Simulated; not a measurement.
**CH5F2NOSi: inputs that go wrong**

3 inputs were typed for CH5F2NOSi. Each is run as it stands; the log then has to tell whether the result can be used.

Method: the settings change from run to run; program: unnamed code, Gaussian basis.

**1. The relaxed structure**

The geometry comes from an earlier relaxation with PBE0-D4 in a triple-zeta def2 set; it is a stationary point, not always the lowest conformer.

11 atoms, charge 0, spin multiplicity 1.

Atoms are counted from 1 here; the program's logs count them from 0.

Bond lengths: C1–O2 1.413 Å, C1–H7 1.091 Å, C1–H8 1.093 Å, C1–H9 1.093 Å, O2–Si3 1.611 Å, Si3–N4 1.675 Å, Si3–F5 1.591 Å, Si3–F6 1.585 Å, N4–H10 1.004 Å, N4–H11 1.004 Å. Angles: O2–C1–H7 108.0°, O2–C1–H8 110.5°, O2–C1–H9 111.5°, H7–C1–H8 108.7°, H7–C1–H9 108.9°, H8–C1–H9 109.0°, C1–O2–Si3 126.4°, O2–Si3–N4 108.8°, O2–Si3–F5 107.7°, O2–Si3–F6 113.4°, N4–Si3–F5 115.4°, N4–Si3–F6 108.0°, F5–Si3–F6 103.6°, Si3–N4–H10 122.5°, Si3–N4–H11 122.6°, H10–N4–H11 113.4°.

Coordinates:

```
C     0.01866   -0.65915    1.80843
O     0.23057   -0.68355    0.41137
Si   -0.31825    0.38985   -0.65695
N     0.57316    0.25052   -2.06783
F    -0.28236    1.82205    0.03600
F    -1.84788    0.18980   -1.02106
H     0.78119   -1.28275    2.27660
H    -0.96640   -1.06519    2.05413
H     0.09560    0.35548    2.20865
H     1.56490    0.09298   -2.06576
H     0.21621    0.53296   -2.96306
```

**2. Try 1**

The input, in.yaml:

```yaml
crystal:
  periodic: [false, false, false]
  atoms:
    - {symbol: C, position_ang: [0.018659, -0.659151, 1.808427]}
    - {symbol: O, position_ang: [0.230569, -0.683547, 0.411367]}
    - {symbol: Si, position_ang: [-0.318246, 0.389853, -0.656946]}
    - {symbol: N, position_ang: [0.573157, 0.250519, -2.067831]}
    - {symbol: F, position_ang: [-0.282362, 1.822051, 0.035996]}
    - {symbol: F, position_ang: [-1.847885, 0.189798, -1.021064]}
    - {symbol: H, position_ang: [0.781194, -1.282747, 2.276600]}
    - {symbol: H, position_ang: [-0.966399, -1.065195, 2.054129]}
    - {symbol: H, position_ang: [0.095605, 0.355481, 2.208650]}
    - {symbol: H, position_ang: [1.564901, 0.092983, -2.065763]}
    - {symbol: H, position_ang: [0.216208, 0.532957, -2.963063]}
basis:
  gaussian: {orbitals: aug-pcseg-2}
hamiltonian: {xc: {name: B2GP-PLYP}, pseudopotentials: {relativity: none}}
kpoints: {mp_grid: {grid: [2, 2, 2]}}
```

Run with:

```bash
> dft run in.yaml --threads 4 --pin off --events-out ev --progress --plain --max-ram 10444MiB
```

Output:

```text
Error: invalid value for `basis.gaussian`: such a run doesn't read kpoints; remove what it names
```

Wall time 0.05 s (4 threads of Arm Neoverse V1, shared host).

**Diagnosis.** The program refused the input. The input holds a key that doesn't belong there. 

**3. Try 2**

The input, in.yaml:

```yaml
crystal:
  periodic: [false, false, false]
  atoms:
    - {symbol: C, position_ang: [0.018659, -0.659151, 1.808427]}
    - {symbol: O, position_ang: [0.230569, -0.683547, 0.411367]}
    - {symbol: Si, position_ang: [-0.318246, 0.389853, -0.656946]}
    - {symbol: N, position_ang: [0.573157, 0.250519, -2.067831]}
    - {symbol: F, position_ang: [-0.282362, 1.822051, 0.035996]}
    - {symbol: F, position_ang: [-1.847885, 0.189798, -1.021064]}
    - {symbol: H, position_ang: [0.781194, -1.282747, 2.276600]}
    - {symbol: H, position_ang: [-0.966399, -1.065195, 2.054129]}
    - {symbol: H, position_ang: [0.095605, 0.355481, 2.208650]}
    - {symbol: H, position_ang: [1.564901, 0.092983, -2.065763]}
    - {symbol: H, position_ang: [0.216208, 0.532957, -2.963063]}
basis:
  gaussian: {orbitals: def2-TZVPD}
hamiltonian: {xc: {name: HF}}
correlation: {method: mp2, frozen_orbitals: {C: 9}}
```

The command is unchanged.

Output:

```text
Functional definition: HF
  name "HF"
  cite "Fock, Z. Phys. 61, 126 (1930) doi:10.1007/BF01340294"
  parent pbe
  exchange = exact_x
  correlation = 0
Error: "frozen_orbitals" has no count for O
```

It took 0.05 s on 4 threads of Arm Neoverse V1, shared host.

**Diagnosis.** The program refused the input. Frozen orbitals are typed for one element alone, and the program wants a count for each. Fix: leave frozen_orbitals out, or give every element a count that its core really has.

**4. Try 3**

The input, in.yaml:

```yaml
crystal:
  periodic: [false, false, false]
  atoms:
    - {symbol: C, position_ang: [0.018659, -0.659151, 1.808427]}
    - {symbol: O, position_ang: [0.230569, -0.683547, 0.411367]}
    - {symbol: Si, position_ang: [-0.318246, 0.389853, -0.656946]}
    - {symbol: N, position_ang: [0.573157, 0.250519, -2.067831]}
    - {symbol: F, position_ang: [-0.282362, 1.822051, 0.035996]}
    - {symbol: F, position_ang: [-1.847885, 0.189798, -1.021064]}
    - {symbol: H, position_ang: [0.781194, -1.282747, 2.276600]}
    - {symbol: H, position_ang: [-0.966399, -1.065195, 2.054129]}
    - {symbol: H, position_ang: [0.095605, 0.355481, 2.208650]}
    - {symbol: H, position_ang: [1.564901, 0.092983, -2.065763]}
    - {symbol: H, position_ang: [0.216208, 0.532957, -2.963063]}
basis:
  gaussian: {orbitals: STO-3G}
magnetization: {spin_polarized: true, initial_magnetization: 1}
hamiltonian: {xc: {name: B2PLYP}}
scf: {lower_state_search: off}
output: {forces: true}
```

Launched as before.

Output:

```text
Error: a molecule whose nuclei and cores have a total charge of 58 cannot have a net charge of 0 together with 1 unpaired electrons
```

Wall time 0.05 s (4 threads of Arm Neoverse V1, shared host).

What is wrong: The program refused the input. The number of unpaired electrons doesn't fit the electron count. Fix: make charge and initial_magnetization agree: an even electron count takes an even number of unpaired electrons.

**5. Summary**

```
try                  level    ended                                                                                    cause    time
  1  B2GP-PLYP/aug-pcseg-2  refused                                          the input holds a key that doesn't belong there  0.05 s
  2         MP2/def2-TZVPD  refused  frozen orbitals are typed for one element alone, and the program wants a count for each  0.05 s
  3          B2PLYP/STO-3G  refused                          the number of unpaired electrons doesn't fit the electron count  0.05 s
```

3 refused. A refusal costs next to no computing time.
